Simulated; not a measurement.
# Na3HfO: what a guessed cell relaxes into, part 2 of 2

The task: take a trial cell of Na3HfO to zero force and stress.

DFT PBE, scalar-relativistic, plane waves, PAW. Earlier steps stand in the parts before.

## (4) Final relaxation

The end of the coarse run is made exact in the group found at a tolerance of 0.06 Å and reduced to its primitive cell.

File input.yaml:

```yaml
crystal:
  lattice:
    - [4.7388259228, 0.0, 0.0]
    - [0.0, 4.7388259228, 0.0]
    - [0.0, 0.0, 4.7388259228]
  atoms:
    - { symbol: Na, position: [0.5, 0.0, 0.0] }
    - { symbol: Na, position: [0.0, 0.5, 0.0] }
    - { symbol: Na, position: [0.0, 0.0, 0.5] }
    - { symbol: Hf, position: [0.5, 0.5, 0.5] }
    - { symbol: O, position: [0.0, 0.0, 0.0] }
basis:
  ecutwfc: 420
kpoints:
  mp_grid: { grid: [8, 8, 8] }
hamiltonian:
  xc: pbe
scf:
  occupations: { method: gaussian, width: 0.1 }
output:
  forces: true
  stress: true
  eigenvalues: true
  write_density: true
  write_potential: true
  elf: true
  volumetric_format: npy
relax:
  adjacent_minimum: "off"
  f_tol: 0.01
  max_steps: 80
  cell: { stress_tol: 0.05 }
```

Run with:

```bash
$ dft run input.yaml --threads 1 --pin off --max-ram 2560MiB --backend cpu --events-out ev --progress --plain --runs-dir out
```

The log of the run:

```text
Warning: RAYON_NUM_THREADS=1 ignored (pool sized by the plan → 1); use --threads N
Engine: dft, aarch64-unknown-linux-gnu
Pseudopotentials: kind: paw
Pseudopotential: Na, paw, valence charge 9, recommended cutoff 420 eV (normal), Na.paw
Pseudopotential: Hf, paw, valence charge 26, recommended cutoff 420 eV (normal), Hf.paw
Pseudopotential: O, paw, valence charge 6, recommended cutoff 420 eV (normal), O.paw
Functional definition: PBE
  parameter kappa = 0.804
  parameter beta = 0.06672455060314922
  exchange = pbe_x(kappa = kappa, mu = beta*pi^2/3)
  correlation = pbe_c(beta = beta)
Crystal: 5 atoms, lattice volume = 106.417 Å³
Basis set: ecut = 420 eV, 2103 PW (Γ), exchange–correlation on 64×64×64 points (8 copies of the dense FFT grid, shifted against one another)
Bands: 36, of which v1, the nominal top of the filled ones, is band 30 counted from 1 (29 counted from 0)
Symmetry: 48 space group operations
Space group: Pm-3m (ITA 221), of the structure as read, at distance tolerance 4.7e-5 Å
k-points: 35 of 512
Non-local potential: Na, projectors of the file, l = 0: 3, l = 1: 2, l = 2: 1
Non-local potential: Hf, projectors of the file, l = 0: 3, l = 1: 2, l = 2: 2, l = 3: 3
Non-local potential: O, projectors of the file, l = 0: 2, l = 1: 2, l = 2: 1
PAW form: soft (Blöchl's): semilocal exchange-correlation on the pseudo side does not see the compensation charge
PAW one-centre angular grid: Na, 110 points (default); XC on 64 Gauss nodes
PAW one-centre angular grid: Hf, 590 points (default); XC on 64 Gauss nodes
PAW one-centre angular grid: O, 110 points (default); XC on 64 Gauss nodes
Initial density: superposition of atomic densities (neutral atoms: chi_scale 0, normalization atom), corrected by the library's trained network
Initial wavefunctions: pseudopotential atomic-orbital guess
Functional: x = pbe(κ = 0.804, μ = 0.2195149727645171), c = pbe(β = 0.06672455060314922)
SCF iter   1: F=—  HF=-20744.290785 eV  |F-HF|=—  |Δ(HF+E_count)|=         —  Δρ=1.71e-2  dr2=5.97e-1  ethr=1.77e-3  ⟨swp⟩=5.1  Hψ=4085  notcnv=0
preconditioner: auto → Kerker (q_TF=auto, 2.473 Å⁻¹)  [metal: Δε(μ)=0.032 eV  Ē_g=16.022 eV  σ=0.100 eV  W_gap=0.18  n_scr=26 (ndim 8)  ℏωp=24.1 eV  f_vac=0.000  D(μ)=4.01/eV (n_scr^D=26)]
SCF iter   2: F=—  HF=-20744.248384 eV  |F-HF|=—  |Δ(HF+E_count)|=   4.24e-2  Δρ=8.04e-3  dr2=1.66e-1  ethr=1.01e-3  ⟨swp⟩=1.1  Hψ=1550  notcnv=0
SCF iter   3: F=—  HF=-20744.230170 eV  |F-HF|=—  |Δ(HF+E_count)|=   1.82e-2  Δρ=1.31e-3  dr2=7.72e-3  ethr=2.81e-4  ⟨swp⟩=1.7  Hψ=1271  notcnv=0  defer=3
SCF iter   4: F=—  HF=-20744.229521 eV  |F-HF|=—  |Δ(HF+E_count)|=   6.49e-4  Δρ=7.30e-4  dr2=6.07e-4  ethr=1.31e-5  ⟨swp⟩=2.0  Hψ=1687  notcnv=0  defer=2
SCF iter   5: F=—  HF=-20744.228962 eV  |F-HF|=—  |Δ(HF+E_count)|=   5.59e-4  Δρ=4.09e-4  dr2=2.04e-4  ethr=1.03e-6  ⟨swp⟩=2.0  Hψ=2276  notcnv=0  defer=3
SCF iter   6: F=—  HF=-20744.228930 eV  |F-HF|=—  |Δ(HF+E_count)|=   3.20e-5  Δρ=1.04e-4  dr2=2.22e-5  ethr=3.46e-7  ⟨swp⟩=2.0  Hψ=1601  notcnv=0  defer=3
SCF iter   7: F=—  HF=-20744.227788 eV  |F-HF|=—  |Δ(HF+E_count)|=   1.14e-3  Δρ=5.09e-5  dr2=3.69e-6  ethr=3.76e-8  ⟨swp⟩=2.0  Hψ=2221  notcnv=0  defer=3
SCF iter   8: F=—  HF=-20744.227788 eV  |F-HF|=—  |Δ(HF+E_count)|=   5.46e-9  Δρ=1.28e-5  dr2=2.23e-7  ethr=6.26e-9  ⟨swp⟩=2.9  Hψ=2304  notcnv=0  defer=3
SCF iter   9: F=-20744.227788 eV  HF=-20744.227788 eV  |F-HF|=2.19e-8  |Δ(HF+E_count)|=   3.12e-8  Δρ=3.77e-6  dr2=1.94e-8  ethr=1.69e-10  ⟨swp⟩=10.4  Hψ=7504  notcnv=0
SCF 1 converged in 9 iterations: F = -20744.227788 eV  dr2 = 1.94e-8
relax step   1: F+E_penalty+E_count = -20744.22778810 eV  Δ(F+E_penalty+E_count) = +0.000e0 eV  max|allowed force component| = 6.592e-29 eV/Å  Δτ_max = 0.0000 Å  P = +0.230 GPa  Ω = 106.417 Å³  (9 SCF iters, dr2 threshold 1.00e-7 eV, accepted)
Crystal: 5 atoms, lattice volume = 106.932 Å³
Initial density: handed on by an earlier stage of this run
Initial wavefunctions: those handed on with the density
iter 1 solved again at ethr=4.58e-7 eV; its pass at ethr=3.10e-3 eV (dr2=2.70e-4 eV) is discarded
SCF iter   1: F=—  HF=-20744.229052 eV  |F-HF|=—  |Δ(HF+E_count)|=         —  Δρ=3.71e-4  dr2=2.66e-4  ethr=4.58e-7  ⟨swp⟩=2.0  Hψ=5348  notcnv=0
preconditioner: auto → Kerker (q_TF=auto, 2.471 Å⁻¹)  [metal: Δε(μ)=0.033 eV  Ē_g=16.077 eV  σ=0.100 eV  W_gap=0.18  n_scr=26 (ndim 8)  ℏωp=24.1 eV  f_vac=0.000  D(μ)=4.30/eV (n_scr^D=32)]
SCF iter   2: F=—  HF=-20744.229031 eV  |F-HF|=—  |Δ(HF+E_count)|=   2.12e-5  Δρ=1.77e-4  dr2=7.34e-5  ethr=4.51e-7  ⟨swp⟩=1.0  Hψ=1260  notcnv=0
SCF iter   3: F=—  HF=-20744.227896 eV  |F-HF|=—  |Δ(HF+E_count)|=   1.14e-3  Δρ=4.97e-5  dr2=3.20e-6  ethr=1.24e-7  ⟨swp⟩=2.0  Hψ=1806  notcnv=0
SCF iter   4: F=—  HF=-20744.227896 eV  |F-HF|=—  |Δ(HF+E_count)|=   1.50e-7  Δρ=2.69e-5  dr2=1.07e-6  ethr=5.42e-9  ⟨swp⟩=2.0  Hψ=1733  notcnv=0
iter 5 did not close the SCF: its close was put off for the readings that it lacked (scf_convergence_deferred on its scf_iter line)
SCF iter   5: F=-20744.227896 eV  HF=-20744.227896 eV  |F-HF|=2.17e-8  |Δ(HF+E_count)|=   1.25e-7  Δρ=7.90e-6  dr2=7.75e-8  ethr=1.81e-9  ⟨swp⟩=2.4  Hψ=2083  notcnv=0
SCF iter   6: F=-20744.227896 eV  HF=-20744.227896 eV  |F-HF|=3.34e-8  |Δ(HF+E_count)|=   2.16e-9  Δρ=6.18e-6  dr2=4.02e-8  ethr=1.31e-10  ⟨swp⟩=5.0  Hψ=7360  notcnv=0
SCF 2 converged in 6 iterations: F = -20744.227896 eV  dr2 = 4.02e-8
relax step   2: F+E_penalty+E_count = -20744.22789578 eV  Δ(F+E_penalty+E_count) = -1.077e-4 eV  max|allowed force component| = 2.031e-29 eV/Å  Δτ_max = 0.0000 Å  P = +0.075 GPa  Ω = 106.932 Å³  energy of the carried Pulay correction = -3.804e-4 eV  (6 SCF iters, dr2 threshold 1.32e-7 eV, accepted)
Crystal: 5 atoms, lattice volume = 107.183 Å³
iter 1 solved again at ethr=1.10e-7 eV; its pass at ethr=3.10e-3 eV (dr2=6.48e-5 eV) is discarded
SCF iter   1: F=—  HF=-20744.228893 eV  |F-HF|=—  |Δ(HF+E_count)|=         —  Δρ=1.81e-4  dr2=6.34e-5  ethr=1.10e-7  ⟨swp⟩=2.0  Hψ=5358  notcnv=0
preconditioner: auto → Kerker (q_TF=auto, 2.470 Å⁻¹)  [metal: Δε(μ)=0.033 eV  Ē_g=16.073 eV  σ=0.100 eV  W_gap=0.18  n_scr=26 (ndim 8)  ℏωp=24.1 eV  f_vac=0.000  D(μ)=4.31/eV (n_scr^D=32)]
SCF iter   2: F=—  HF=-20744.227772 eV  |F-HF|=—  |Δ(HF+E_count)|=   1.12e-3  Δρ=7.43e-5  dr2=1.41e-5  ethr=1.07e-7  ⟨swp⟩=2.0  Hψ=1784  notcnv=0
SCF iter   3: F=—  HF=-20744.227770 eV  |F-HF|=—  |Δ(HF+E_count)|=   2.16e-6  Δρ=2.06e-5  dr2=1.36e-6  ethr=2.39e-8  ⟨swp⟩=1.2  Hψ=1268  notcnv=0
SCF iter   4: F=—  HF=-20744.227770 eV  |F-HF|=—  |Δ(HF+E_count)|=   2.33e-7  Δρ=9.34e-6  dr2=1.18e-7  ethr=2.30e-9  ⟨swp⟩=1.9  Hψ=1361  notcnv=0
SCF iter   5: F=—  HF=-20744.227770 eV  |F-HF|=—  |Δ(HF+E_count)|=   2.54e-9  Δρ=4.63e-6  dr2=2.08e-8  ethr=2.01e-10  ⟨swp⟩=2.0  Hψ=2267  notcnv=0
SCF iter   6: F=-20744.227770 eV  HF=-20744.227770 eV  |F-HF|=3.21e-9  |Δ(HF+E_count)|=   1.23e-8  Δρ=1.70e-6  dr2=2.82e-9  ethr=2.38e-11  ⟨swp⟩=7.5  Hψ=6969  notcnv=0
SCF 3 converged in 6 iterations: F = -20744.227770 eV  dr2 = 2.82e-9
relax step   3: F+E_penalty+E_count = -20744.22776954 eV  Δ(F+E_penalty+E_count) = +1.262e-4 eV  max|allowed force component| = 3.977e-30 eV/Å  Δτ_max = 0.0000 Å  P = +0.000 GPa  Ω = 107.183 Å³  energy of the carried Pulay correction = -5.652e-4 eV  (6 SCF iters, dr2 threshold 1.40e-8 eV, accepted)
Initial wavefunctions: pseudopotential atomic-orbital guess (no wavefunctions were taken with the density)
iter 1 solved again at ethr=1.08e-8 eV; its pass at ethr=3.10e-3 eV (dr2=6.39e-6 eV) is discarded
SCF iter   1: F=—  HF=-20744.228008 eV  |F-HF|=—  |Δ(HF+E_count)|=         —  Δρ=3.31e-4  dr2=3.16e-6  ethr=1.08e-8  ⟨swp⟩=3.2  Hψ=7756  notcnv=0
preconditioner: auto → Kerker (q_TF=auto, 2.470 Å⁻¹)  [metal: Δε(μ)=0.033 eV  Ē_g=16.073 eV  σ=0.100 eV  W_gap=0.18  n_scr=26 (ndim 8)  ℏωp=24.1 eV  f_vac=0.000  D(μ)=4.30/eV (n_scr^D=32)]
SCF iter   2: F=—  HF=-20744.227986 eV  |F-HF|=—  |Δ(HF+E_count)|=   2.15e-5  Δρ=1.67e-4  dr2=7.69e-7  ethr=5.36e-9  ⟨swp⟩=2.0  Hψ=2263  notcnv=0
SCF iter   3: F=—  HF=-20744.228299 eV  |F-HF|=—  |Δ(HF+E_count)|=   3.13e-4  Δρ=4.90e-5  dr2=6.68e-8  ethr=1.30e-9  ⟨swp⟩=2.0  Hψ=2048  notcnv=0
SCF iter   4: F=—  HF=-20744.228329 eV  |F-HF|=—  |Δ(HF+E_count)|=   2.93e-5  Δρ=2.10e-6  dr2=6.57e-9  ethr=1.13e-10  ⟨swp⟩=2.0  Hψ=2263  notcnv=0
SCF iter   5: F=—  HF=-20744.228329 eV  |F-HF|=—  |Δ(HF+E_count)|=  5.31e-10  Δρ=1.10e-6  dr2=2.34e-9  ethr=1.11e-11  ⟨swp⟩=2.0  Hψ=2276  notcnv=0
SCF iter   6: F=—  HF=-20744.228329 eV  |F-HF|=—  |Δ(HF+E_count)|=  1.67e-10  Δρ=3.78e-7  dr2=3.50e-10  ethr=3.97e-12  ⟨swp⟩=2.0  Hψ=1577  notcnv=0
SCF iter   7: F=-20744.228329 eV  HF=-20744.228329 eV  |F-HF|=1.09e-11  |Δ(HF+E_count)|=  1.46e-11  Δρ=2.03e-7  dr2=4.17e-11  ethr=1.00e-12  ⟨swp⟩=4.2  Hψ=5804  notcnv=0
SCF 4 converged in 7 iterations: F = -20744.228329 eV  dr2 = 4.17e-11
relax step   4: F+E_penalty+E_count = -20744.22832858 eV  Δ(F+E_penalty+E_count) = -5.590e-4 eV  max|allowed force component| = 1.245e-29 eV/Å  Δτ_max = 0.0000 Å  P = +0.009 GPa  Ω = 107.183 Å³  stress off target by 9.01e-3 GPa  SCF on the basis re-selected at this cell (its energy is not comparable with the rows above)  (7 SCF iters)
basis re-selected at this cell: Δ(F+E_penalty+E_count) = -5.590e-4 eV, ΔP = +0.009 GPa vs the last step (what re-selecting the basis moved, of the pressure what is left beyond the Pulay correction that the steps carried, after the strain that the cell walked since its last selection, with what the two solves' SCF thresholds leave and, on support functions, any second-order correction that the steps lacked; it is no measure of the basis error at this ecutwfc). This SCF's stress stands 9.01e-3 GPa from its target on what of the cell is left free (relax.cell.stress_tol is 5.00e-2 GPa) and its largest allowed force component is 1.25e-29 eV/Å (relax.f_tol is 1.00e-2 eV/Å): within both
SCF converged after 7 iterations
Free energy (F): -20744.228329 eV
Harris-Foulkes:  -20744.228329 eV  (|F-HF|=1.09e-11)
Internal energy: -20744.206805 eV  (E = F + TS)
E sigma→0 (E₀):  -20744.217567 eV
Entropy (-TS):   -0.021524 eV (-4.305 meV/atom)
Fermi energy:    6.534289 eV
--- Per-component energies (eV) ---
  E_band       = -899.735786
  E_kinetic    = 956.532860
  E_local      = -10804.731922  (includes V_loc(G=0)·N_el)
  E_nonlocal   = -850.517145
  E_hartree    = 4517.892719
  E_xc         = -488.083386
  E_vxc        = -506.670096  (∫ρ·V_xc dr)
  E_paw        = -7873.257830  (= ΣΔE_a)
  E_vpaw       = 1269.862806  (= ΣTr[D̂ρ^β])
  E_aug_tail   = 0.002451  (compensation charges beyond the density's cutoff)
  E_ewald      = -6202.044551
  E_smearing   = -0.021524  (= −TS)
  E_closure    = 0.000000  (closes the sum)
  Σ components = -20744.228329   (vs F -20744.228329, Δ=0.00e0)
--- Forces (eV/Å), atoms counted from 1 ---
  atom   1  Na     0.00000000    -0.00000000     0.00000000
  atom   2  Na     0.00000000    -0.00000000    -0.00000000
  atom   3  Na    -0.00000000    -0.00000000    -0.00000000
  atom   4  Hf     0.00000000     0.00000000     0.00000000
  atom   5  O      0.00000000    -0.00000000    -0.00000000
  max |Σ_I F_I| component: 1.14e-29 eV/Å
--- Stress (GPa, compression-positive) ---
        0.009015       0.000000       0.000000
        0.000000       0.009015       0.000000
        0.000000       0.000000       0.009015
  P = ⅓ Tr σ = 0.0090 GPa (0.090 kbar)
--- Band table (eV; the first three rows and the last of 35) ---
  k-point 0: bands = ["-57.0348", "-44.7084", "-44.6995", "-44.6995", "-25.6196", "-25.6196", "-25.6196", "-16.7076", "-16.7076", "-16.7076", "-16.6865", "-16.6865", "-16.6865", "-16.5219", "-16.5219", "-16.5219", "-9.6533", "-7.0411", "-7.0088", "-7.0088", "-7.0088", "-6.9805", "-6.9805", "-6.9805", "2.5274", "4.6285", "4.6285", "4.6285", "5.9412", "5.9412", "7.3539", "7.3539", "7.3539", "10.2283", "10.2283", "10.2283"]
  k-point 1: bands = ["-57.0348", "-44.7081", "-44.6998", "-44.6995", "-25.6200", "-25.6195", "-25.6195", "-16.7071", "-16.7066", "-16.7066", "-16.6870", "-16.6870", "-16.6867", "-16.5255", "-16.5225", "-16.5225", "-9.6441", "-7.0411", "-7.0088", "-7.0088", "-7.0088", "-6.9806", "-6.9804", "-6.9804", "2.5789", "4.6198", "4.6249", "4.6249", "5.9677", "6.0372", "7.3288", "7.3288", "7.3647", "9.6718", "10.2555", "10.2555"]
  k-point 2: bands = ["-57.0348", "-44.7072", "-44.7006", "-44.6995", "-25.6211", "-25.6194", "-25.6194", "-16.7056", "-16.7039", "-16.7039", "-16.6886", "-16.6886", "-16.6874", "-16.5342", "-16.5238", "-16.5238", "-9.6219", "-7.0411", "-7.0089", "-7.0087", "-7.0087", "-6.9809", "-6.9804", "-6.9804", "2.6881", "4.6157", "4.6157", "4.7008", "6.0333", "6.2108", "7.2730", "7.2730", "7.3911", "8.6462", "10.3081", "10.3081"]
  k-point 34: bands = ["-57.0347", "-44.7024", "-44.7024", "-44.7024", "-25.6226", "-25.6226", "-25.6226", "-16.7267", "-16.7267", "-16.7267", "-16.6615", "-16.6615", "-16.6615", "-16.6519", "-16.4924", "-16.4924", "-9.4715", "-7.0412", "-7.0084", "-7.0084", "-7.0084", "-6.9811", "-6.9811", "-6.9811", "4.0837", "4.0837", "4.0837", "5.8678", "6.8801", "6.8801", "6.8801", "7.2622", "7.2622", "7.2622", "7.8333", "7.8333"]
--- Relaxed structure (3 steps of the walk, 3 accepted, 1 SCFs on fresh bases) ---
  F+E_penalty+E_count = -20744.22832858 eV   max|allowed force component| = 1.245e-29 eV/Å   (the final SCF, on the basis selected at the relaxed cell)
  cell:  # Å, volume = 107.1832 Å³
    - [4.750166617679535, 9.62964972193618e-34, -2.9691419975969883e-34]
    - [9.62964972193618e-34, 4.750166617679535, 0.0]
    - [-2.9691419975969883e-34, 0.0, 4.750166617679535]
  atoms:
    - { symbol: Na, position: [0.5, 7.805496453105162e-38, 1.1906689508556024e-38] }
    - { symbol: Na, position: [3.2015765112535255e-37, 0.5, -1.4552620458430179e-38] }
    - { symbol: Na, position: [2.4077972105192657e-37, -1.4552620501245922e-38, 0.5] }
    - { symbol: Hf, position: [0.5, 0.5, 0.5] }
    - { symbol: O, position: [-7.673199808366475e-38, -1.4552620538209151e-38, -2.7782275540489905e-38] }
```

It took 31 s on 1 thread of Arm Neoverse V1, shared host; peak memory 0.42 GiB.

Relaxation path:

| step | E - E(step 1) (eV/cell) | largest force component (eV/Å) | pressure (GPa) | volume (Å³) |
| --- | --- | --- | --- | --- |
| 1 | 0.0000 | 0.0000 | 0.23 | 106.42 |
| 2 | -0.0001 | 0.0000 | 0.07 | 106.93 |
| 3 | 0.0000 | 0.0000 | 0.00 | 107.18 |
| 4 | -0.0005 | 0.0000 | 0.01 | 107.18 |

Step 1 is the start. Step 4 repeats the geometry before it on a plane-wave basis chosen anew for that cell, so its energy need not be comparable with the rows above.

|  | before | after | change |
| --- | --- | --- | --- |
| a (Å) | 4.739 | 4.750 | +0.2 % |
| b (Å) | 4.739 | 4.750 | +0.2 % |
| c (Å) | 4.739 | 4.750 | +0.2 % |
| volume (Å³/atom) | 21.28 | 21.44 | +0.7 % |
| shortest distance (Å) | 2.369 | 2.375 | +0.2 % |
| space group (0.01 Å) | Pm-3m | Pm-3m | same |

Forces and stress were held to the start's 48 operations: a distortion of lower symmetry was not tested.

Density in a lattice plane of the grid's cell (edges 4.75 and 4.75 Å, at 0.000 of the third edge), which holds Na and O.

Values in e/Å³, 12 rows by 12 columns:
```
 4.40  2.26  0.50  0.14  0.21  3.04  8.96  3.04  0.21  0.14  0.50  2.26
 0.75  0.50  0.20  0.08  0.07  0.20  0.36  0.20  0.07  0.08  0.20  0.50
 0.17  0.14  0.08  0.05  0.04  0.05  0.06  0.05  0.04  0.05  0.08  0.14
 0.36  0.21  0.07  0.04  0.05  0.05  0.05  0.05  0.05  0.04  0.07  0.21
 8.98  3.04  0.20  0.05  0.05  0.07  0.07  0.07  0.05  0.05  0.20  3.04
20.73  8.96  0.36  0.06  0.05  0.07  0.07  0.07  0.05  0.06  0.36  8.96
 8.98  3.04  0.20  0.05  0.05  0.07  0.07  0.07  0.05  0.05  0.20  3.04
 0.36  0.21  0.07  0.04  0.05  0.05  0.05  0.05  0.05  0.04  0.07  0.21
 0.17  0.14  0.08  0.05  0.04  0.05  0.06  0.05  0.04  0.05  0.08  0.14
 0.75  0.50  0.20  0.08  0.07  0.20  0.36  0.20  0.07  0.08  0.20  0.50
 4.40  2.26  0.50  0.14  0.21  3.04  8.96  3.04  0.21  0.14  0.50  2.26
 7.59  4.40  0.75  0.17  0.36  8.98 20.73  8.98  0.36  0.17  0.75  4.40
```
Columns run along the first of these edges and rows up along the second, over one cell in 12 and 12 even steps from the bottom left corner. Atoms in the plane (fractional): Na at (0.50, 0.00), Na at (0.00, 0.50), O at (1.00, 1.00).

ELF in the same plane.

Ten even steps from '0' (0.01) to '9' (0.82):
```
679996102675457620169997
999985100477677400158999
999874100135553100147899
776543100001110000134567
111111100000000000111111
000000012222222221000000
443100013455555431000134
666410014677777641001466
457730014678887641003775
136740014788888741004763
457730014678887641003775
666410014677777641001466
443100013455555431000134
000000012222222221000000
111111100000000000111111
776543100001110000134567
999874100135553100147899
999985100477677400158999
679996102675457620169997
359996102763136720169995
```
Columns run along the first of these edges and rows up along the second, over one cell in 24 and 20 even steps from the bottom left corner. Atoms in the plane (fractional): Na at (0.50, 0.00), Na at (0.00, 0.50), O at (1.00, 1.00).

Both are smooth fields of the valence electrons: close to the nuclei they are not physical.

Maxima of ELF outside the ion cores: 0.83 in the shell around O, 0.6 Å from O; 0.75 between the atoms, 2.0 Å from Hf.

## (5) Summary of results

This closing draws on all 2 parts. Changes of volume or cell count from the first structure of part 1.

```
                                                              quantity                                                                      value
                                symmetry at the end (tolerance 0.05 Å)                                                space group Pm-3m (No. 221)
                                                     conventional cell  a = 4.750 Å, b = 4.750 Å, c = 4.750 Å, α = 90.00°, β = 90.00°, γ = 90.00°
                                                                volume                                                              21.44 Å³/atom
energy over the elements (uncorrected; H, N, O, F and Cl as molecules)                                                              +0.27 eV/atom
                                                       gap on the mesh                                                               none (metal)
```

What this shows: The space group Pm-3m (No. 221) is kept, and the volume per atom grows by 33.7 % from the first guess. The formation energy is positive, so the separate elements lie lower. No finished test with a distortion of lower symmetry is shown, so the end may be a saddle point. The runs treat Hf without spin-orbit coupling. Spin polarisation is off in the runs that give these values; a magnetic solution could lie lower.
